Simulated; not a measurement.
# GeCN (doublet): PBE, r2SCAN, PBE0, B3LYP, wB97M-V, B2PLYP, RPA-PBE over vertical spin and charge gaps, cc-pVTZ

How well do these functionals follow the top wave-function level for GeCN (doublet) over vertical spin and charge gaps?

The runs use an electronic-structure code, Gaussian basis; cc-pVTZ, all electrons in the functionals, frozen cores in the correlation of double hybrids and RPA.

To be run: PBE, r2SCAN, PBE0, B3LYP, wB97M-V, B2PLYP, RPA-PBE, at charge 0, doublet; charge 0, quartet; charge 1, singlet; charge 1, triplet.

5 further runs of the same task are left out: 5 set aside as unsound or not needed.

### 1 What is computed

The geometry is a PBE0/def2-TZVP stationary point (not a proven minimum). No spin-orbit coupling is included. The filled d shell of Ge may be among the frozen orbitals whatever the setting's name suggests; the logs give the count.

3 atoms, charge 0, spin multiplicity 2.

Atoms are counted from 1 here; the program's logs count them from 0.

Bond lengths: Ge1–C2 1.947 Å, C2–N3 1.160 Å. Angles: Ge1–C2–N3 180.0°.

As a file:

| atom | x (Å) | y (Å) | z (Å) |
| --- | --- | --- | --- |
| Ge1 | 0.0000 | 0.0000 | 1.6846 |
| C2 | 0.0000 | 0.0000 | -0.2621 |
| N3 | 0.0000 | 0.0000 | -1.4225 |

No dispersion term is added; wB97M-V holds VV10 nonlocal correlation. B3LYP takes the VWN-RPA correlation.

The geometry shown and the zero of energy belong to the point charge 0, doublet. The yardstick, UCCSD(T), and other wave-function levels (R restricted, U unrestricted, valence and pair active spaces) come from earlier runs.

### 2 PBE, charge 0, doublet

Contents of in.yaml:

```yaml
crystal:
  periodic: [false, false, false]
  atoms:
    - {symbol: Ge, position_ang: [0.000000, 0.000000, 1.684600]}
    - {symbol: C, position_ang: [0.000000, 0.000000, -0.262100]}
    - {symbol: N, position_ang: [0.000000, 0.000000, -1.422500]}
basis:
  gaussian: {orbitals: cc-pVTZ}
magnetization: {spin_polarized: true, initial_magnetization: 1}
hamiltonian: {xc: {name: PBE}}
output: {orbitals: {seedname: orbitals}}
```

Launch:

```
$ dft run in.yaml --threads 2 --pin off --events-out ev --progress --plain --max-ram 24576MiB --backend cuda --devices 0, --max-vram 18GiB
```

Output, cut to the lines that bear on the results:

```text
Functional definition: PBE
  name "PBE"
  cite "Perdew, Burke & Ernzerhof, Phys. Rev. Lett. 77, 3865 (1996) doi:10.1103/PhysRevLett.77.3865"
  parent pbe
[...]
696 factors; their error is unknown
[...]
mean field -59033.49861632 eV, -2169.4410598073 hartree, gradient 5.2e-5 eV, S^2 0.753485; 1 other end points of the search recorded, 0 dependent functions left out
reference -59033.49864422 eV, -2169.4410608324 hartree; 23, 22 occupied and 80, 81 virtual orbitals, 696 factors
Total energy: -59033.49864422 eV, -2169.4410608324 hartree
```

Wall time 6 s (1 × H100 (card shared with other runs) with 2 threads of AMD EPYC 7R13, shared host); peak host memory 0.76 GiB.

From the report: ⟨S²⟩ of the determinant 0.753 (pure doublet: 0.75).

### 3 PBE, charge 0, quartet

in.yaml, as its differences from that of step 2:

```diff
@@ -8,3 +8,3 @@
   gaussian: {orbitals: cc-pVTZ}
-magnetization: {spin_polarized: true, initial_magnetization: 1}
+magnetization: {spin_polarized: true, initial_magnetization: 3}
 hamiltonian: {xc: {name: PBE}}
```

Same command.

Output, cut to the lines that bear on the results:

```text
Functional definition: PBE
  name "PBE"
  cite "Perdew, Burke & Ernzerhof, Phys. Rev. Lett. 77, 3865 (1996) doi:10.1103/PhysRevLett.77.3865"
  parent pbe
[...]
696 factors; their error is unknown
[...]
mean field -59030.82603478 eV, -2169.3428442473 hartree, gradient 3.9e-5 eV, S^2 3.753426; 4 other end points of the search recorded, 0 dependent functions left out
reference -59030.82606464 eV, -2169.3428453446 hartree; 24, 21 occupied and 79, 82 virtual orbitals, 696 factors
Total energy: -59030.82606464 eV, -2169.3428453446 hartree
```

Wall time 5 s (1 × H100 (card shared with other runs) with 2 threads of AMD EPYC 7R13, shared host); peak host memory 0.77 GiB.

From the report: ⟨S²⟩ of the determinant 3.753 (pure quartet: 3.75).

From charge 0, doublet: +257.9 kJ/mol.

### 4 PBE, charge 1, singlet

in.yaml, as its differences from that of step 3:

```diff
@@ -8,3 +8,4 @@
   gaussian: {orbitals: cc-pVTZ}
-magnetization: {spin_polarized: true, initial_magnetization: 3}
+total_charge: 1
+magnetization: {spin_polarized: true, initial_magnetization: 0}
 hamiltonian: {xc: {name: PBE}}
```

Launch:

```
$ dft run in.yaml --threads 1 --pin off --events-out ev --progress --plain --max-ram 4096MiB --backend cpu
```

Output, cut to the lines that bear on the results:

```text
Functional definition: PBE
  name "PBE"
  cite "Perdew, Burke & Ernzerhof, Phys. Rev. Lett. 77, 3865 (1996) doi:10.1103/PhysRevLett.77.3865"
  parent pbe
[...]
696 factors; their error is unknown
[...]
mean field -59025.29400277 eV, -2169.1395458205 hartree, gradient 1.4e-5 eV, S^2 0.000000; 0 other end points of the search recorded, 0 dependent functions left out
reference -59025.29403116 eV, -2169.1395468638 hartree; 22, 22 occupied and 81, 81 virtual orbitals, 696 factors
Total energy: -59025.29403116 eV, -2169.1395468638 hartree
```

It took 2 s on 1 thread of AMD EPYC 7R13, shared host; peak memory 0.25 GiB.

From the report: ⟨S²⟩ of the determinant 0.000 (pure singlet: 0.00).

From charge 0, doublet: +791.6 kJ/mol.

### 5 PBE, charge 1, triplet

in.yaml, as its differences from that of step 4:

```diff
@@ -9,3 +9,3 @@
 total_charge: 1
-magnetization: {spin_polarized: true, initial_magnetization: 0}
+magnetization: {spin_polarized: true, initial_magnetization: 2}
 hamiltonian: {xc: {name: PBE}}
```

Launch:

```
$ dft run in.yaml --threads 2 --pin off --events-out ev --progress --plain --max-ram 24576MiB --backend cuda --devices 0, --max-vram 18GiB
```

Output, cut to the lines that bear on the results:

```text
Functional definition: PBE
  name "PBE"
  cite "Perdew, Burke & Ernzerhof, Phys. Rev. Lett. 77, 3865 (1996) doi:10.1103/PhysRevLett.77.3865"
  parent pbe
[...]
696 factors; their error is unknown
[...]
mean field -59022.34397368 eV, -2169.0311342510 hartree, gradient 1.4e-5 eV, S^2 2.004534; 10 other end points of the search recorded, 0 dependent functions left out
reference -59022.34400452 eV, -2169.0311353843 hartree; 23, 21 occupied and 80, 82 virtual orbitals, 696 factors
Total energy: -59022.34400452 eV, -2169.0311353843 hartree
```

Run time: 11 s. Hardware: 1 × H100 (card shared with other runs) with 2 threads of AMD EPYC 7R13, shared host; peak host memory 0.77 GiB.

From the report: ⟨S²⟩ of the determinant 2.005 (pure triplet: 2.00).

From charge 0, doublet: +1076.3 kJ/mol.

### 6 r2SCAN, charge 0, doublet

Contents of in.yaml:

```yaml
crystal:
  periodic: [false, false, false]
  atoms:
    - {symbol: Ge, position_ang: [0.000000, 0.000000, 1.684600]}
    - {symbol: C, position_ang: [0.000000, 0.000000, -0.262100]}
    - {symbol: N, position_ang: [0.000000, 0.000000, -1.422500]}
basis:
  gaussian: {orbitals: cc-pVTZ}
magnetization: {spin_polarized: true, initial_magnetization: 1}
hamiltonian: {xc: {name: r2SCAN}}
output: {forces: true}
```

The command is unchanged.

Output:

```text
Functional definition: r2SCAN
  name "r2SCAN"
  cite "Furness, Kaplan, Ning, Perdew & Sun, J. Phys. Chem. Lett. 11, 8208 (2020) doi:10.1021/acs.jpclett.0c02405"
  cite "Furness, Kaplan, Ning, Perdew & Sun, J. Phys. Chem. Lett. 11, 9248 (2020) doi:10.1021/acs.jpclett.0c03077"
  parent r2scan
  parameter k0 = 0.174
  parameter k1 = 0.065
  parameter a1 = 4.9479
  exchange = r2scan_x(k0 = k0, k1 = k1, a1 = a1)
  correlation = r2scan_c
696 factors; their error is unknown
mean field evaluation 1: about -59032.9007 eV, gradient 4.4e1 eV
mean field evaluation 2: about -58890.3537 eV, gradient 1.3e2 eV
mean field evaluation 4: about -59039.3946 eV, gradient 3.0e1 eV
mean field evaluation 8: about -59043.2097 eV, gradient 8.7e-2 eV
mean field evaluation 16: about -59043.2071 eV, gradient 9.7e-4 eV
mean field -59043.20707160 eV, -2169.7978389581 hartree, gradient 7.0e-5 eV, S^2 0.758878; 1 other end points of the search recorded, 0 dependent functions left out
the calculation of the forces begins
reference -59043.20708197 eV, -2169.7978393391 hartree; 23, 22 occupied and 80, 81 virtual orbitals, 696 factors
Total energy: -59043.20708197 eV, -2169.7978393391 hartree
Atom 0 at     0.000000     0.000000     1.684600 Å, force    -0.000000    -0.000000    -0.146542 eV/Å
Atom 1 at     0.000000     0.000000    -0.262100 Å, force     0.000000     0.000000     0.857669 eV/Å
Atom 2 at     0.000000     0.000000    -1.422500 Å, force    -0.000000    -0.000000    -0.711127 eV/Å
Dipole moment:     0.000000    -0.000000     0.718142 e Å
```

It took 5.5 s on 1 × H100 (card shared with other runs) with 2 threads of AMD EPYC 7R13, shared host; peak host memory 0.78 GiB.

From the report: ⟨S²⟩ of the determinant 0.759 (pure doublet: 0.75).

### 7 r2SCAN, charge 0, quartet

in.yaml, as its differences from that of step 6:

```diff
@@ -8,4 +8,3 @@
   gaussian: {orbitals: cc-pVTZ}
-magnetization: {spin_polarized: true, initial_magnetization: 1}
+magnetization: {spin_polarized: true, initial_magnetization: 3}
 hamiltonian: {xc: {name: r2SCAN}}
-output: {forces: true}
```

Same command.

Output, cut to the lines that bear on the results:

```text
Functional definition: r2SCAN
  name "r2SCAN"
  cite "Furness, Kaplan, Ning, Perdew & Sun, J. Phys. Chem. Lett. 11, 8208 (2020) doi:10.1021/acs.jpclett.0c02405"
  cite "Furness, Kaplan, Ning, Perdew & Sun, J. Phys. Chem. Lett. 11, 9248 (2020) doi:10.1021/acs.jpclett.0c03077"
  parent r2scan
[...]
696 factors; their error is unknown
[...]
mean field -59040.67653606 eV, -2169.7048434923 hartree, gradient 7.9e-5 eV, S^2 3.757611; 3 other end points of the search recorded, 0 dependent functions left out
reference -59040.67654678 eV, -2169.7048438861 hartree; 24, 21 occupied and 79, 82 virtual orbitals, 696 factors
Total energy: -59040.67654678 eV, -2169.7048438861 hartree
```

It took 5.5 s on 1 × H100 (card shared with other runs) with 2 threads of AMD EPYC 7R13, shared host; peak host memory 0.79 GiB.

From the report: ⟨S²⟩ of the determinant 3.758 (pure quartet: 3.75).

From charge 0, doublet: +244.2 kJ/mol.

### 8 r2SCAN, charge 1, singlet

in.yaml, as its differences from that of step 7:

```diff
@@ -8,3 +8,5 @@
   gaussian: {orbitals: cc-pVTZ}
-magnetization: {spin_polarized: true, initial_magnetization: 3}
+total_charge: 1
+magnetization: {spin_polarized: true, initial_magnetization: 0}
 hamiltonian: {xc: {name: r2SCAN}}
+output: {forces: true}
```

Launch:

```
$ dft run in.yaml --threads 1 --pin off --events-out ev --progress --plain --max-ram 4096MiB --backend cpu
```

Output, cut to the lines that bear on the results:

```text
Functional definition: r2SCAN
  name "r2SCAN"
  cite "Furness, Kaplan, Ning, Perdew & Sun, J. Phys. Chem. Lett. 11, 8208 (2020) doi:10.1021/acs.jpclett.0c02405"
  cite "Furness, Kaplan, Ning, Perdew & Sun, J. Phys. Chem. Lett. 11, 9248 (2020) doi:10.1021/acs.jpclett.0c03077"
  parent r2scan
[...]
696 factors; their error is unknown
[...]
reference -59034.76473918 eV, -2169.4875889640 hartree; 22, 22 occupied and 81, 81 virtual orbitals, 696 factors
Total energy: -59034.76473918 eV, -2169.4875889640 hartree
Atom 0 at     0.000000     0.000000     1.684600 Å, force    -0.000000    -0.000000    -0.682598 eV/Å
Atom 1 at     0.000000     0.000000    -0.262100 Å, force     0.000000     0.000000     1.501002 eV/Å
Atom 2 at     0.000000     0.000000    -1.422500 Å, force    -0.000000    -0.000000    -0.818404 eV/Å
Dipole moment:     0.000000    -0.000000     0.792767 e Å
```

It took 5.5 s on 1 thread of AMD EPYC 7R13, shared host; peak memory 0.25 GiB.

From the report: ⟨S²⟩ of the determinant 0.000 (pure singlet: 0.00).

From charge 0, doublet: +814.6 kJ/mol.

### 9 r2SCAN, charge 1, triplet

in.yaml, as its differences from that of step 8:

```diff
@@ -9,3 +9,3 @@
 total_charge: 1
-magnetization: {spin_polarized: true, initial_magnetization: 0}
+magnetization: {spin_polarized: true, initial_magnetization: 2}
 hamiltonian: {xc: {name: r2SCAN}}
```

Launch:

```
$ dft run in.yaml --threads 2 --pin off --events-out ev --progress --plain --max-ram 24576MiB --backend cuda --devices 0, --max-vram 18GiB
```

Output:

```text
Functional definition: r2SCAN
  name "r2SCAN"
  cite "Furness, Kaplan, Ning, Perdew & Sun, J. Phys. Chem. Lett. 11, 8208 (2020) doi:10.1021/acs.jpclett.0c02405"
  cite "Furness, Kaplan, Ning, Perdew & Sun, J. Phys. Chem. Lett. 11, 9248 (2020) doi:10.1021/acs.jpclett.0c03077"
  parent r2scan
  parameter k0 = 0.174
  parameter k1 = 0.065
  parameter a1 = 4.9479
  exchange = r2scan_x(k0 = k0, k1 = k1, a1 = a1)
  correlation = r2scan_c
696 factors; their error is unknown
mean field evaluation 1: about -58998.2697 eV, gradient 7.3e1 eV
mean field evaluation 2: about -58701.5872 eV, gradient 1.8e2 eV
mean field evaluation 4: about -59025.4956 eV, gradient 3.8e1 eV
mean field evaluation 8: about -59031.8824 eV, gradient 3.2e-1 eV
mean field evaluation 16: about -59031.8796 eV, gradient 2.2e-3 eV
mean field evaluation 32: about -59031.1053 eV, gradient 4.2e-5 eV
mean field evaluation 64: about -59030.8534 eV, gradient 1.4e0 eV
mean field evaluation 96: about -59030.7406 eV, gradient 7.3e-2 eV
mean field -59031.87957629 eV, -2169.3815611837 hartree, gradient 2.0e-5 eV, S^2 2.010599; 9 other end points of the search recorded, 0 dependent functions left out
the calculation of the forces begins
reference -59031.87958771 eV, -2169.3815616031 hartree; 23, 21 occupied and 80, 82 virtual orbitals, 696 factors
Total energy: -59031.87958771 eV, -2169.3815616031 hartree
Atom 0 at     0.000000     0.000000     1.684600 Å, force    -0.000000    -0.000000    -0.437512 eV/Å
Atom 1 at     0.000000     0.000000    -0.262100 Å, force     0.000000     0.000000     1.370624 eV/Å
Atom 2 at     0.000000     0.000000    -1.422500 Å, force    -0.000000     0.000000    -0.933112 eV/Å
Dipole moment:     0.000000    -0.000000     0.502722 e Å
```

It took 9.5 s on 1 × H100 (card shared with other runs) with 2 threads of AMD EPYC 7R13, shared host; peak host memory 0.78 GiB.

From the report: ⟨S²⟩ of the determinant 2.011 (pure triplet: 2.00).

From charge 0, doublet: +1092.9 kJ/mol.

### 10 PBE0, charge 0, doublet

in.yaml, as its differences from that of step 9:

```diff
@@ -8,5 +8,4 @@
   gaussian: {orbitals: cc-pVTZ}
-total_charge: 1
-magnetization: {spin_polarized: true, initial_magnetization: 2}
-hamiltonian: {xc: {name: r2SCAN}}
-output: {forces: true}
+magnetization: {spin_polarized: true, initial_magnetization: 1}
+hamiltonian: {xc: {name: PBE0}}
+output: {forces: true, orbitals: {seedname: orbitals}}
```

The command is unchanged.

Output, cut to the lines that bear on the results:

```text
Functional definition: PBE0
  name "PBE0"
  cite "Adamo & Barone, J. Chem. Phys. 110, 6158 (1999) doi:10.1063/1.478522"
  cite "Perdew, Burke & Ernzerhof, Phys. Rev. Lett. 77, 3865 (1996) doi:10.1103/PhysRevLett.77.3865"
  parent pbe
[...]
765 factors; their error is unknown
[...]
mean field -59034.77164282 eV, -2169.4878426684 hartree, gradient 4.1e-5 eV, S^2 0.756997; 0 other end points of the search recorded, 0 dependent functions left out
[...]
reference -59034.77166381 eV, -2169.4878434396 hartree; 23, 22 occupied and 80, 81 virtual orbitals, 765 factors
Total energy: -59034.77166381 eV, -2169.4878434396 hartree
Atom 0 at     0.000000     0.000000     1.684600 Å, force     0.000000    -0.000000     0.000339 eV/Å
Atom 1 at     0.000000     0.000000    -0.262100 Å, force    -0.000000     0.000000     0.058677 eV/Å
Atom 2 at     0.000000     0.000000    -1.422500 Å, force     0.000000    -0.000000    -0.059016 eV/Å
Dipole moment:     0.000000    -0.000000     0.735315 e Å
```

It took 6 s on 1 × H100 (card shared with other runs) with 2 threads of AMD EPYC 7R13, shared host; peak host memory 0.77 GiB.

From the report: ⟨S²⟩ of the determinant 0.757 (pure doublet: 0.75).

### 11 PBE0, charge 0, quartet

in.yaml, as its differences from that of step 10:

```diff
@@ -8,4 +8,4 @@
   gaussian: {orbitals: cc-pVTZ}
-magnetization: {spin_polarized: true, initial_magnetization: 1}
+magnetization: {spin_polarized: true, initial_magnetization: 3}
 hamiltonian: {xc: {name: PBE0}}
-output: {forces: true, orbitals: {seedname: orbitals}}
+output: {orbitals: {seedname: orbitals}}
```

The command is unchanged.

Output, cut to the lines that bear on the results:

```text
Functional definition: PBE0
  name "PBE0"
  cite "Adamo & Barone, J. Chem. Phys. 110, 6158 (1999) doi:10.1063/1.478522"
  cite "Perdew, Burke & Ernzerhof, Phys. Rev. Lett. 77, 3865 (1996) doi:10.1103/PhysRevLett.77.3865"
  parent pbe
[...]
765 factors; their error is unknown
[...]
mean field -59032.05679752 eV, -2169.3880739435 hartree, gradient 2.5e-5 eV, S^2 3.756028; 0 other end points of the search recorded, 0 dependent functions left out
reference -59032.05682014 eV, -2169.3880747749 hartree; 24, 21 occupied and 79, 82 virtual orbitals, 765 factors
Total energy: -59032.05682014 eV, -2169.3880747749 hartree
```

It took 4.4 s on 1 × H100 (card shared with other runs) with 2 threads of AMD EPYC 7R13, shared host; peak host memory 0.77 GiB.

From the report: ⟨S²⟩ of the determinant 3.756 (pure quartet: 3.75).

From charge 0, doublet: +261.9 kJ/mol.

Orbitals, density, ELF and potential are computed afterwards from the orbital file.

Frontier orbitals at PBE0/cc-pVTZ (alpha spin), with the share of their density that lies nearest to each atom:

| orbital | energy (eV) | lies on |
| --- | --- | --- |
| HOMO | -6.53 | Ge1 85 %; N3 10 % |
| LUMO | -0.12 | Ge1 80 %; C2 18 % |

ELF in a plane through or near 3 of the atoms.

Ten even steps from ' ' (0.00) to '@' (0.94):
```
                                    ......              
                                  ::--------..          
                                ..--++****++==::        
              ............      ::++**######++--..      
            ..::::::::::::......::++####%%##**==..      
        ..::==++++==========--::--++**######**++..      
        --++########**********++====----++****++..      
        ++##%%@@@@%%##%%####%%##++....::..--====..      
      ..**%%@@@@@@++**%%==--##%%++::****==::----..      
      ..##@@@@@@##::--##--==++@@++==##==**::::--..      
      ..##@@@@@@##==--##--++++@@++++**==**::::--..      
      ..**%%@@@@@@++**%%==::**%%++::**##==::----..      
        ++##%%@@@@%%##%%########++::::::::--====..      
        --++######************++====--==++****++..      
        ..::==++++==========--::--++**######**++..      
            ..::::::::::::......::++####%%##**==..      
              ..............    ::++**######++--..      
                                ..--++****++==::        
                                  ::--------..          
                                    ......              
```
The map spans 8.6 Å across and 5.2 Å up, centred on the molecule. Atoms in the plane (x, y in Å): Ge1 (1.7, 0.0), C2 (-0.3, 0.0), N3 (-1.4, 0.0).

On the surface of density 0.002 e/bohr³ the electrostatic potential runs from -1.35 V near N3 to 2.41 V near Ge1.

The spin density lies nearest to Ge1 80 %; N3 10 %; C2 10 %.

### 12 PBE0, charge 1, singlet

in.yaml, as its differences from that of step 11:

```diff
@@ -8,4 +8,5 @@
   gaussian: {orbitals: cc-pVTZ}
-magnetization: {spin_polarized: true, initial_magnetization: 3}
+total_charge: 1
+magnetization: {spin_polarized: true, initial_magnetization: 0}
 hamiltonian: {xc: {name: PBE0}}
-output: {orbitals: {seedname: orbitals}}
+output: {forces: true, orbitals: {seedname: orbitals}}
```

Launch:

```
$ dft run in.yaml --threads 1 --pin off --events-out ev --progress --plain --max-ram 4096MiB --backend cpu
```

Output, cut to the lines that bear on the results:

```text
Functional definition: PBE0
  name "PBE0"
  cite "Adamo & Barone, J. Chem. Phys. 110, 6158 (1999) doi:10.1063/1.478522"
  cite "Perdew, Burke & Ernzerhof, Phys. Rev. Lett. 77, 3865 (1996) doi:10.1103/PhysRevLett.77.3865"
  parent pbe
[...]
765 factors; their error is unknown
[...]
mean field -59026.42349229 eV, -2169.1810537946 hartree, gradient 5.5e-6 eV, S^2 0.000000; 0 other end points of the search recorded, 0 dependent functions left out
[...]
reference -59026.42351370 eV, -2169.1810545817 hartree; 22, 22 occupied and 81, 81 virtual orbitals, 765 factors
Total energy: -59026.42351370 eV, -2169.1810545817 hartree
Atom 0 at     0.000000     0.000000     1.684600 Å, force     0.000000    -0.000000    -0.637584 eV/Å
Atom 1 at     0.000000     0.000000    -0.262100 Å, force    -0.000000     0.000000     0.758676 eV/Å
Atom 2 at     0.000000     0.000000    -1.422500 Å, force     0.000000    -0.000000    -0.121092 eV/Å
Dipole moment:     0.000000    -0.000000     0.845811 e Å
```

Run time: 3.3 s. Hardware: 1 thread of AMD EPYC 7R13, shared host; peak memory 0.25 GiB.

From the report: ⟨S²⟩ of the determinant 0.000 (pure singlet: 0.00).

From charge 0, doublet: +805.5 kJ/mol.

[end of part 1 of 3]
